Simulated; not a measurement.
# Li3Bi: structure types compared, part 3 of 3

Aim: relax 3 candidate structures of Li3Bi by the same steps and rank them by energy.

DFT PBE, scalar-relativistic, plane waves, PAW. The steps go on from the part before.

### 10 Full relaxation (candidate C)

File input.yaml:

```yaml
crystal:
  lattice:
    - [4.1994140185, 0.0, 0.0]
    - [0.0, 4.1994140185, 0.0]
    - [0.0, 0.0, 4.1562499036]
  atoms:
    - { symbol: Li, position: [0.0, 0.5, 0.5] }
    - { symbol: Li, position: [0.5, 0.0, 0.5] }
    - { symbol: Li, position: [0.5, 0.5, 0.0] }
    - { symbol: Bi, position: [0.0, 0.0, 0.0] }
basis:
  ecutwfc: 420
kpoints:
  mp_grid: { grid: [12, 12, 12] }
hamiltonian:
  xc: pbe
scf:
  occupations: { method: gaussian, width: 0.1 }
output:
  forces: true
  stress: true
  eigenvalues: true
relax:
  adjacent_minimum: "off"
  f_tol: 0.01
  max_steps: 80
  cell: { stress_tol: 0.05 }
```

On the command line:

```
> dft run input.yaml --threads 1 --pin off --max-ram 2560MiB --backend cpu --events-out ev --progress --plain --runs-dir out
```

Standard output:

```text
Warning: RAYON_NUM_THREADS=1 ignored (pool sized by the plan → 1); use --threads N
Engine: dft, x86_64-unknown-linux-gnu
Pseudopotentials: kind: paw
Pseudopotential: Li, paw, valence charge 3, recommended cutoff 420 eV (normal), Li.paw
Pseudopotential: Bi, paw, valence charge 15, recommended cutoff 420 eV (normal), Bi.paw
Functional definition: PBE
  parameter kappa = 0.804
  parameter beta = 0.06672455060314922
  exchange = pbe_x(kappa = kappa, mu = beta*pi^2/3)
  correlation = pbe_c(beta = beta)
Crystal: 4 atoms, lattice volume = 73.296 Å³
Basis set: ecut = 420 eV, 1401 PW (Γ), exchange–correlation on 60×60×60 points (8 copies of the dense FFT grid, shifted against one another)
Bands: 16, of which v1, the nominal top of the filled ones, is band 12 counted from 1 (11 counted from 0)
Symmetry: 16 space group operations
Space group: P4/mmm (ITA 123), of the structure as read, at distance tolerance 4.2e-5 Å
k-points: 196 of 1728
Non-local potential: Li, projectors of the file, l = 0: 3, l = 1: 2, l = 2: 1
Non-local potential: Bi, projectors of the file, l = 0: 2, l = 1: 2, l = 2: 2, l = 3: 2
PAW form: soft (Blöchl's): semilocal exchange-correlation on the pseudo side does not see the compensation charge
PAW one-centre angular grid: Li, 110 points (default); XC on 64 Gauss nodes
PAW one-centre angular grid: Bi, 590 points (default); XC on 64 Gauss nodes
Initial density: superposition of atomic densities (neutral atoms: chi_scale 0, normalization atom), corrected by the library's trained network
Initial wavefunctions: pseudopotential atomic-orbital guess
Functional: x = pbe(κ = 0.804, μ = 0.2195149727645171), c = pbe(β = 0.06672455060314922)
SCF iter   1: F=—  HF=-13012.148469 eV  |F-HF|=—  |Δ(HF+E_count)|=         —  Δρ=2.03e-3  dr2=6.48e-3  ethr=1.77e-3  ⟨swp⟩=4.8  Hψ=14371  notcnv=0
preconditioner: auto → Kerker (q_TF=auto, 2.265 Å⁻¹)  [metal: Δε(μ)=0.011 eV  Ē_g=7.527 eV  σ=0.100 eV  W_gap=0.06  n_scr=18 (ndim 8)  ℏωp=12.3 eV  f_vac=0.000  D(μ)=1.99/eV (n_scr^D=18)]
SCF iter   2: F=—  HF=-13012.146856 eV  |F-HF|=—  |Δ(HF+E_count)|=   1.61e-3  Δρ=1.37e-3  dr2=3.43e-3  ethr=2.70e-5  ⟨swp⟩=1.3  Hψ=5035  notcnv=0
SCF iter   3: F=—  HF=-13012.146668 eV  |F-HF|=—  |Δ(HF+E_count)|=   1.88e-4  Δρ=4.55e-4  dr2=3.50e-4  ethr=1.43e-5  ⟨swp⟩=2.0  Hψ=3956  notcnv=0
SCF iter   4: F=—  HF=-13012.146493 eV  |F-HF|=—  |Δ(HF+E_count)|=   1.75e-4  Δρ=1.95e-4  dr2=5.68e-5  ethr=1.46e-6  ⟨swp⟩=2.4  Hψ=4393  notcnv=0
SCF iter   5: F=—  HF=-13012.146424 eV  |F-HF|=—  |Δ(HF+E_count)|=   6.98e-5  Δρ=4.47e-5  dr2=1.24e-6  ethr=2.37e-7  ⟨swp⟩=2.0  Hψ=4858  notcnv=0
SCF iter   6: F=-13012.146424 eV  HF=-13012.146424 eV  |F-HF|=1.54e-8  |Δ(HF+E_count)|=   6.06e-7  Δρ=6.08e-6  dr2=3.57e-8  ethr=4.17e-10  ⟨swp⟩=4.4  Hψ=13980  notcnv=0
SCF 1 converged in 6 iterations: F = -13012.146424 eV  dr2 = 3.57e-8
relax step   1: F+E_penalty+E_count = -13012.14642427 eV  Δ(F+E_penalty+E_count) = +0.000e0 eV  max|allowed force component| = 3.042e-29 eV/Å  Δτ_max = 0.0000 Å  P = +2.380 GPa  Ω = 73.296 Å³  (6 SCF iters, dr2 threshold 1.00e-7 eV, accepted)
Crystal: 4 atoms, lattice volume = 80.702 Å³
Basis set: ecut = 420 eV, 1567 PW (Γ), exchange–correlation on 60×60×60 points (8 copies of the dense FFT grid, shifted against one another)
Initial density: handed on by an earlier stage of this run
Initial wavefunctions: those handed on with the density
iter 1 solved again at ethr=1.66e-4 eV; its pass at ethr=3.10e-3 eV (dr2=3.98e-2 eV) is discarded
SCF iter   1: F=—  HF=-13012.199493 eV  |F-HF|=—  |Δ(HF+E_count)|=         —  Δρ=3.86e-3  dr2=4.47e-2  ethr=1.66e-4  ⟨swp⟩=1.1  Hψ=20836  notcnv=0
preconditioner: auto → Kerker (q_TF=auto, 2.229 Å⁻¹)  [metal: Δε(μ)=0.001 eV  Ē_g=7.244 eV  σ=0.100 eV  W_gap=0.01  n_scr=18 (ndim 8)  ℏωp=11.7 eV  f_vac=0.000  D(μ)=2.04/eV (n_scr^D=18)]
SCF iter   2: F=—  HF=-13012.189638 eV  |F-HF|=—  |Δ(HF+E_count)|=   9.86e-3  Δρ=2.03e-3  dr2=1.19e-2  ethr=1.66e-4  ⟨swp⟩=1.1  Hψ=3165  notcnv=0
SCF iter   3: F=—  HF=-13012.186147 eV  |F-HF|=—  |Δ(HF+E_count)|=   3.49e-3  Δρ=2.26e-4  dr2=4.44e-5  ethr=4.97e-5  ⟨swp⟩=2.0  Hψ=3656  notcnv=0
SCF iter   4: F=—  HF=-13012.186076 eV  |F-HF|=—  |Δ(HF+E_count)|=   7.01e-5  Δρ=7.17e-5  dr2=4.55e-6  ethr=1.85e-7  ⟨swp⟩=2.8  Hψ=5670  notcnv=0
SCF iter   5: F=-13012.186078 eV  HF=-13012.186078 eV  |F-HF|=1.03e-7  |Δ(HF+E_count)|=   1.08e-6  Δρ=2.01e-5  dr2=3.89e-7  ethr=1.67e-9  ⟨swp⟩=5.7  Hψ=18715  notcnv=0
SCF 2 converged in 5 iterations: F = -13012.186078 eV  dr2 = 3.89e-7
relax step   2: F+E_penalty+E_count = -13012.18607760 eV  Δ(F+E_penalty+E_count) = -3.965e-2 eV  max|allowed force component| = 2.367e-30 eV/Å  Δτ_max = 0.0000 Å  P = -0.429 GPa  Ω = 80.702 Å³  energy of the carried Pulay correction = -6.103e-4 eV  (5 SCF iters, dr2 threshold 4.00e-7 eV, accepted)
Crystal: 4 atoms, lattice volume = 79.479 Å³
Basis set: ecut = 420 eV, 1551 PW (Γ), exchange–correlation on 60×60×60 points (8 copies of the dense FFT grid, shifted against one another)
iter 1 solved again at ethr=3.04e-6 eV; its pass at ethr=3.10e-3 eV (dr2=7.30e-4 eV) is discarded
SCF iter   1: F=—  HF=-13012.188429 eV  |F-HF|=—  |Δ(HF+E_count)|=         —  Δρ=5.81e-4  dr2=9.67e-4  ethr=3.04e-6  ⟨swp⟩=2.4  Hψ=20558  notcnv=0
preconditioner: auto → Kerker (q_TF=auto, 2.235 Å⁻¹)  [metal: Δε(μ)=0.004 eV  Ē_g=7.229 eV  σ=0.100 eV  W_gap=0.02  n_scr=18 (ndim 8)  ℏωp=11.8 eV  f_vac=0.000  D(μ)=2.03/eV (n_scr^D=18)]
SCF iter   2: F=—  HF=-13012.188209 eV  |F-HF|=—  |Δ(HF+E_count)|=   2.21e-4  Δρ=3.00e-4  dr2=2.50e-4  ethr=3.04e-6  ⟨swp⟩=1.5  Hψ=3385  notcnv=0
SCF iter   3: F=—  HF=-13012.188067 eV  |F-HF|=—  |Δ(HF+E_count)|=   1.42e-4  Δρ=4.52e-5  dr2=2.78e-6  ethr=1.04e-6  ⟨swp⟩=2.0  Hψ=3625  notcnv=0
SCF iter   4: F=-13012.188066 eV  HF=-13012.188066 eV  |F-HF|=1.61e-9  |Δ(HF+E_count)|=   1.11e-6  Δρ=1.44e-5  dr2=1.49e-7  ethr=1.67e-9  ⟨swp⟩=7.1  Hψ=17070  notcnv=0
SCF 3 converged in 4 iterations: F = -13012.188066 eV  dr2 = 1.49e-7
relax step   3: F+E_penalty+E_count = -13012.18806574 eV  Δ(F+E_penalty+E_count) = -1.988e-3 eV  max|allowed force component| = 3.550e-30 eV/Å  Δτ_max = 0.0000 Å  P = -0.049 GPa  Ω = 79.479 Å³  energy of the carried Pulay correction = -5.136e-4 eV  (4 SCF iters, dr2 threshold 4.00e-7 eV, accepted)
Crystal: 4 atoms, lattice volume = 79.312 Å³
iter 1 solved again at ethr=8.32e-8 eV; its pass at ethr=3.10e-3 eV (dr2=2.00e-5 eV) is discarded
SCF iter   1: F=—  HF=-13012.188215 eV  |F-HF|=—  |Δ(HF+E_count)|=         —  Δρ=1.00e-4  dr2=2.12e-5  ethr=8.32e-8  ⟨swp⟩=3.2  Hψ=20242  notcnv=0
preconditioner: auto → Kerker (q_TF=auto, 2.235 Å⁻¹)  [metal: Δε(μ)=0.035 eV  Ē_g=7.244 eV  σ=0.100 eV  W_gap=0.19  n_scr=18 (ndim 8)  ℏωp=11.8 eV  f_vac=0.000  D(μ)=2.02/eV (n_scr^D=18)]
SCF iter   2: F=—  HF=-13012.188147 eV  |F-HF|=—  |Δ(HF+E_count)|=   6.86e-5  Δρ=5.51e-5  dr2=5.60e-6  ethr=8.32e-8  ⟨swp⟩=1.2  Hψ=3209  notcnv=0
SCF iter   3: F=—  HF=-13012.188144 eV  |F-HF|=—  |Δ(HF+E_count)|=   2.92e-6  Δρ=1.01e-5  dr2=1.02e-7  ethr=2.33e-8  ⟨swp⟩=2.0  Hψ=3634  notcnv=0
SCF iter   4: F=—  HF=-13012.188144 eV  |F-HF|=—  |Δ(HF+E_count)|=  5.37e-10  Δρ=3.34e-6  dr2=1.60e-8  ethr=6.00e-11  ⟨swp⟩=5.9  Hψ=14850  notcnv=0
SCF iter   5: F=-13012.188144 eV  HF=-13012.188144 eV  |F-HF|=5.86e-10  |Δ(HF+E_count)|=  4.00e-11  Δρ=7.71e-7  dr2=1.25e-9  ethr=6.00e-11  ⟨swp⟩=4.1  Hψ=9501  notcnv=0
SCF 4 converged in 5 iterations: F = -13012.188144 eV  dr2 = 1.25e-9
relax step   4: F+E_penalty+E_count = -13012.18814391 eV  Δ(F+E_penalty+E_count) = -7.817e-5 eV  max|allowed force component| = 8.012e-31 eV/Å  Δτ_max = 0.0000 Å  P = +0.005 GPa  Ω = 79.312 Å³  energy of the carried Pulay correction = -5.003e-4 eV  (5 SCF iters, dr2 threshold 1.44e-8 eV, accepted)
Crystal: 4 atoms, lattice volume = 79.273 Å³
iter 1 solved again at ethr=5.55e-8 eV; its pass at ethr=3.10e-3 eV (dr2=1.33e-5 eV) is discarded
SCF iter   1: F=—  HF=-13012.188245 eV  |F-HF|=—  |Δ(HF+E_count)|=         —  Δρ=6.92e-5  dr2=4.20e-6  ethr=5.55e-8  ⟨swp⟩=3.0  Hψ=19398  notcnv=0
preconditioner: auto → Kerker (q_TF=auto, 2.236 Å⁻¹)  [metal: Δε(μ)=0.018 eV  Ē_g=7.247 eV  σ=0.100 eV  W_gap=0.10  n_scr=18 (ndim 8)  ℏωp=11.8 eV  f_vac=0.000  D(μ)=2.02/eV (n_scr^D=18)]
SCF iter   2: F=—  HF=-13012.188177 eV  |F-HF|=—  |Δ(HF+E_count)|=   6.87e-5  Δρ=4.12e-5  dr2=1.42e-6  ethr=1.75e-8  ⟨swp⟩=2.0  Hψ=3557  notcnv=0
SCF iter   3: F=—  HF=-13012.188175 eV  |F-HF|=—  |Δ(HF+E_count)|=   1.17e-6  Δρ=5.41e-6  dr2=3.28e-8  ethr=5.90e-9  ⟨swp⟩=2.0  Hψ=3724  notcnv=0
SCF iter   4: F=—  HF=-13012.188175 eV  |F-HF|=—  |Δ(HF+E_count)|=  6.64e-10  Δρ=2.08e-6  dr2=7.98e-9  ethr=1.37e-10  ⟨swp⟩=2.2  Hψ=5445  notcnv=0
SCF iter   5: F=—  HF=-13012.188175 eV  |F-HF|=—  |Δ(HF+E_count)|=   1.04e-9  Δρ=6.05e-7  dr2=8.51e-10  ethr=3.32e-11  ⟨swp⟩=2.0  Hψ=3651  notcnv=0
SCF iter   6: F=-13012.188175 eV  HF=-13012.188175 eV  |F-HF|=5.46e-12  |Δ(HF+E_count)|=  2.75e-10  Δρ=1.57e-7  dr2=2.13e-11  ethr=1.00e-12  ⟨swp⟩=3.9  Hψ=13045  notcnv=0
SCF 5 converged in 6 iterations: F = -13012.188175 eV  dr2 = 2.13e-11
relax step   5: F+E_penalty+E_count = -13012.18817543 eV  Δ(F+E_penalty+E_count) = -3.152e-5 eV  max|allowed force component| = 1.778e-30 eV/Å  Δτ_max = 0.0000 Å  P = +0.018 GPa  Ω = 79.273 Å³  energy of the carried Pulay correction = -4.972e-4 eV  (6 SCF iters, accepted)
Initial wavefunctions: pseudopotential atomic-orbital guess (no wavefunctions were taken with the density)
iter 1 solved again at ethr=1.04e-6 eV; its pass at ethr=3.10e-3 eV (dr2=2.49e-4 eV) is discarded
SCF iter   1: F=—  HF=-13012.187532 eV  |F-HF|=—  |Δ(HF+E_count)|=         —  Δρ=3.98e-4  dr2=3.51e-6  ethr=1.04e-6  ⟨swp⟩=3.3  Hψ=22280  notcnv=0
preconditioner: auto → Kerker (q_TF=auto, 2.236 Å⁻¹)  [metal: Δε(μ)=0.019 eV  Ē_g=7.247 eV  σ=0.100 eV  W_gap=0.11  n_scr=18 (ndim 8)  ℏωp=11.8 eV  f_vac=0.000  D(μ)=2.02/eV (n_scr^D=18)]
SCF iter   2: F=—  HF=-13012.188301 eV  |F-HF|=—  |Δ(HF+E_count)|=   7.68e-4  Δρ=2.01e-4  dr2=7.88e-7  ethr=1.46e-8  ⟨swp⟩=2.0  Hψ=4781  notcnv=0
SCF iter   3: F=—  HF=-13012.188573 eV  |F-HF|=—  |Δ(HF+E_count)|=   2.72e-4  Δρ=1.53e-5  dr2=1.83e-8  ethr=3.28e-9  ⟨swp⟩=2.0  Hψ=5491  notcnv=0
SCF iter   4: F=—  HF=-13012.188574 eV  |F-HF|=—  |Δ(HF+E_count)|=   1.49e-6  Δρ=1.09e-6  dr2=2.62e-9  ethr=7.61e-11  ⟨swp⟩=2.0  Hψ=3801  notcnv=0
SCF iter   5: F=—  HF=-13012.188574 eV  |F-HF|=—  |Δ(HF+E_count)|=  3.46e-10  Δρ=2.65e-7  dr2=1.61e-10  ethr=1.09e-11  ⟨swp⟩=1.4  Hψ=3215  notcnv=0
SCF iter   6: F=-13012.188574 eV  HF=-13012.188574 eV  |F-HF|=3.64e-12  |Δ(HF+E_count)|=  1.82e-12  Δρ=8.68e-8  dr2=1.28e-11  ethr=1.00e-12  ⟨swp⟩=5.4  Hψ=11388  notcnv=0
SCF 6 converged in 6 iterations: F = -13012.188574 eV  dr2 = 1.28e-11
relax step   6: F+E_penalty+E_count = -13012.18857437 eV  Δ(F+E_penalty+E_count) = -3.989e-4 eV  max|allowed force component| = 4.252e-31 eV/Å  Δτ_max = 0.0000 Å  P = +0.014 GPa  Ω = 79.273 Å³  stress off target by 3.35e-2 GPa  SCF on the basis re-selected at this cell (its energy is not comparable with the rows above)  (6 SCF iters)
basis re-selected at this cell: Δ(F+E_penalty+E_count) = -3.989e-4 eV, ΔP = -0.005 GPa vs the last step (what re-selecting the basis moved, of the pressure what is left beyond the Pulay correction that the steps carried, after the strain that the cell walked since its last selection, with what the two solves' SCF thresholds leave and, on support functions, any second-order correction that the steps lacked; it is no measure of the basis error at this ecutwfc). This SCF's stress stands 3.35e-2 GPa from its target on what of the cell is left free (relax.cell.stress_tol is 5.00e-2 GPa) and its largest allowed force component is 4.25e-31 eV/Å (relax.f_tol is 1.00e-2 eV/Å): within both
SCF converged after 6 iterations
Free energy (F): -13012.188574 eV
Harris-Foulkes:  -13012.188574 eV  (|F-HF|=3.64e-12)
Internal energy: -13012.178471 eV  (E = F + TS)
E sigma→0 (E₀):  -13012.183523 eV
Entropy (-TS):   -0.010103 eV (-2.526 meV/atom)
Fermi energy:    5.457147 eV
--- Per-component energies (eV) ---
  E_band       = -398.195734
  E_kinetic    = 368.951124
  E_local      = -2114.747150  (includes V_loc(G=0)·N_el)
  E_nonlocal   = 458.386760
  E_hartree    = 699.542665
  E_xc         = -182.633648
  E_vxc        = -184.918823  (∫ρ·V_xc dr)
  E_paw        = -10726.993329  (= ΣΔE_a)
  E_vpaw       = -324.952453  (= ΣTr[D̂ρ^β])
  E_aug_tail   = -0.000404  (compensation charges beyond the density's cutoff)
  E_ewald      = -1514.684489
  E_smearing   = -0.010103  (= −TS)
  E_closure    = -0.000000  (closes the sum)
  Σ components = -13012.188574   (vs F -13012.188574, Δ=0.00e0)
--- Forces (eV/Å), atoms counted from 1 ---
  atom   1  Li     0.00000000    -0.00000000     0.00000000
  atom   2  Li     0.00000000    -0.00000000     0.00000000
  atom   3  Li     0.00000000    -0.00000000     0.00000000
  atom   4  Bi     0.00000000    -0.00000000     0.00000000
  max |Σ_I F_I| component: 1.80e-30 eV/Å
--- Stress (GPa, compression-positive) ---
        0.003546       0.000000       0.000000
        0.000000       0.003546       0.000000
        0.000000       0.000000       0.033549
  P = ⅓ Tr σ = 0.0135 GPa (0.135 kbar)
--- Band table (eV; the first three rows and the last of 196) ---
  k-point 0: bands = ["-40.8828", "-40.8637", "-40.8611", "-16.5392", "-16.5381", "-16.5292", "-16.5292", "-16.5283", "-5.2497", "4.5733", "4.5733", "4.5976", "5.6390", "9.5631", "9.5779", "11.9970"]
  k-point 1: bands = ["-40.8825", "-40.8641", "-40.8611", "-16.5382", "-16.5379", "-16.5296", "-16.5296", "-16.5283", "-5.2288", "4.1621", "4.6229", "4.6229", "5.9698", "9.5402", "9.8459", "11.6650"]
  k-point 2: bands = ["-40.8815", "-40.8650", "-40.8611", "-16.5382", "-16.5345", "-16.5306", "-16.5306", "-16.5282", "-5.1702", "3.4379", "4.7675", "4.7675", "6.4344", "9.4794", "10.5304", "11.0359"]
  k-point 195: bands = ["-40.8719", "-40.8675", "-40.8675", "-16.5384", "-16.5384", "-16.5374", "-16.5108", "-16.5102", "-4.1008", "2.8189", "2.8270", "2.8270", "5.3477", "8.0549", "8.0549", "8.0555"]
--- Relaxed structure (5 steps of the walk, 5 accepted, 1 SCFs on fresh bases) ---
  F+E_penalty+E_count = -13012.18857437 eV   max|allowed force component| = 4.252e-31 eV/Å   (the final SCF, on the basis selected at the relaxed cell)
  cell:  # Å, volume = 79.2725 Å³
    - [4.298772871913705, 2.6089751016152393e-33, 0.0]
    - [2.9954899314841634e-33, 4.298772871913705, 0.0]
    - [0.0, 0.0, 4.289766147349136]
  atoms:
    - { symbol: Li, position: [-1.48410634937535e-33, 0.5, 0.5] }
    - { symbol: Li, position: [0.5, 2.1833655591044972e-37, 0.5] }
    - { symbol: Li, position: [0.5, 0.5, 0.0] }
    - { symbol: Bi, position: [1.0916827795522878e-33, -3.679306869484918e-34, 0.0] }
```

It took 42 s on 1 thread of Intel Xeon 6975P-C (Granite Rapids), shared host; peak memory 0.55 GiB.

Relaxation path:

| step | energy from step 1 (eV/cell) | largest force component (eV/Å) | pressure (GPa) | volume (Å³) |
| --- | --- | --- | --- | --- |
| 1 | 0.0000 | 0.0000 | 2.38 | 73.30 |
| 2 | -0.0397 | 0.0000 | -0.43 | 80.70 |
| 3 | -0.0416 | 0.0000 | -0.05 | 79.48 |
| 4 | -0.0417 | 0.0000 | 0.01 | 79.31 |
| 5 | -0.0418 | 0.0000 | 0.02 | 79.27 |
| 6 | -0.0421 | 0.0000 | 0.01 | 79.27 |

Step 1 is the start. Step 6 repeats the geometry before it on a plane-wave basis chosen anew for that cell, so its energy need not be comparable with the rows above.

|  | before | after | change |
| --- | --- | --- | --- |
| a (Å) | 4.199 | 4.299 | +2.4 % |
| b (Å) | 4.199 | 4.299 | +2.4 % |
| c (Å) | 4.156 | 4.290 | +3.2 % |
| volume (Å³/atom) | 18.32 | 19.82 | +8.2 % |
| shortest distance (Å) | 2.954 | 3.037 | +2.8 % |
| space group (0.01 Å) | P4/mmm | Pm-3m | changed |

The run keeps the 16 symmetry operations of the start, so it could not have lowered the symmetry.

### 11 Second relaxation (candidate C)

Edit input.yaml of step 10 so:

```diff
@@ -2,5 +2,5 @@
   lattice:
-    - [4.1994140185, 0.0, 0.0]
-    - [0.0, 4.1994140185, 0.0]
-    - [0.0, 0.0, 4.1562499036]
+    - [4.2987728719, 0.0, 0.0]
+    - [0.0, 4.2987728719, 0.0]
+    - [0.0, 0.0, 4.2897661473]
   atoms:
```

On the command line:

```
> dft run input.yaml --threads 1 --pin off --max-ram 2560MiB --backend cpu --events-out ev --progress --plain --runs-dir out
```

Standard output, shortened:

```text
Warning: RAYON_NUM_THREADS=1 ignored (pool sized by the plan → 1); use --threads N
[...]
[... 4 set-up lines as earlier in the session ...]
[...]
Crystal: 4 atoms, lattice volume = 79.273 Å³
[...]
--- Relaxed structure (1 steps of the walk, 1 accepted, 1 SCFs on fresh bases) ---
  F+E_penalty+E_count = -13012.18857437 eV   max|allowed force component| = 4.400e-30 eV/Å   (the final SCF, on the basis selected at the relaxed cell)
  cell:  # Å, volume = 79.2725 Å³
    - [4.2987728719, 0.0, 0.0]
    - [0.0, 4.2987728719, 0.0]
    - [0.0, 0.0, 4.2897661473]
  atoms:
    - { symbol: Li, position: [0.0, 0.5, 0.4999999999999999] }
    - { symbol: Li, position: [0.5, 0.0, 0.4999999999999999] }
    - { symbol: Li, position: [0.5, 0.5, 0.0] }
    - { symbol: Bi, position: [0.0, 0.0, 0.0] }
```

It took 15 s on 1 thread of Intel Xeon 6975P-C (Granite Rapids), shared host; peak memory 0.57 GiB.

Step by step:

```csv
step,E - E(step 1) (eV/cell),largest force component (eV/Å),pressure (GPa),volume (Å³)
1,0.0000,0.0000,0.01,79.27
2,0.0000,0.0000,0.01,79.27
```

Step 1 is the start. Step 2 repeats the geometry before it on a plane-wave basis chosen anew for that cell, so its energy need not be comparable with the rows above.

|  | before | after | change |
| --- | --- | --- | --- |
| a (Å) | 4.299 | 4.299 | 0.0 % |
| b (Å) | 4.299 | 4.299 | 0.0 % |
| c (Å) | 4.290 | 4.290 | 0.0 % |
| volume (Å³/atom) | 19.82 | 19.82 | 0.0 % |
| shortest distance (Å) | 3.037 | 3.037 | 0.0 % |
| space group (0.01 Å) | Pm-3m | Pm-3m | same |

### 12 Results

The summary covers parts 1 to 3. Changes of volume or cell count from the first structure of part 1.

Formation energies count from the elements, computed with the same settings in runs not shown here.

| candidate | start | space group at the end | atoms | volume (Å³/atom) | energy above the lowest (meV/atom) | gap on the mesh (eV) | formation energy (eV/atom) |
| --- | --- | --- | --- | --- | --- | --- | --- |
| A | structure listed in a database for this formula (Fm-3m, No. 225) | Fm-3m | 4 | 19.00 | 0.0 | 0.38 | -0.547 |
| B | structure listed in a database for this formula (P6_3/mmc, No. 194) | P6_3/mmc | 8 | 21.21 | 7.8 | 0.43 | -0.539 |
| C | Cu3Pd type (P4/mmm, No. 123) | Pm-3m | 4 | 19.82 | 153.2 | 0.00 | -0.394 |

The lowest is A, in Fm-3m; B follows 8 meV/atom higher. Other structures, not tried here, may lie lower. Candidate C ended in another space group than at the start: P4/mmm to Pm-3m. With -0.55 eV/atom the lowest lies under the elements, which doesn't yet make it stable against other compounds of them. Spin-orbit coupling is left out, which matters for the bands of Bi.

The gaps are Kohn-Sham values of a semilocal functional, not quasiparticle or optical gaps. Such gaps usually fall short of the measured ones; spin-orbit coupling, left out here, narrows gaps with Bi, so the two errors partly cancel.
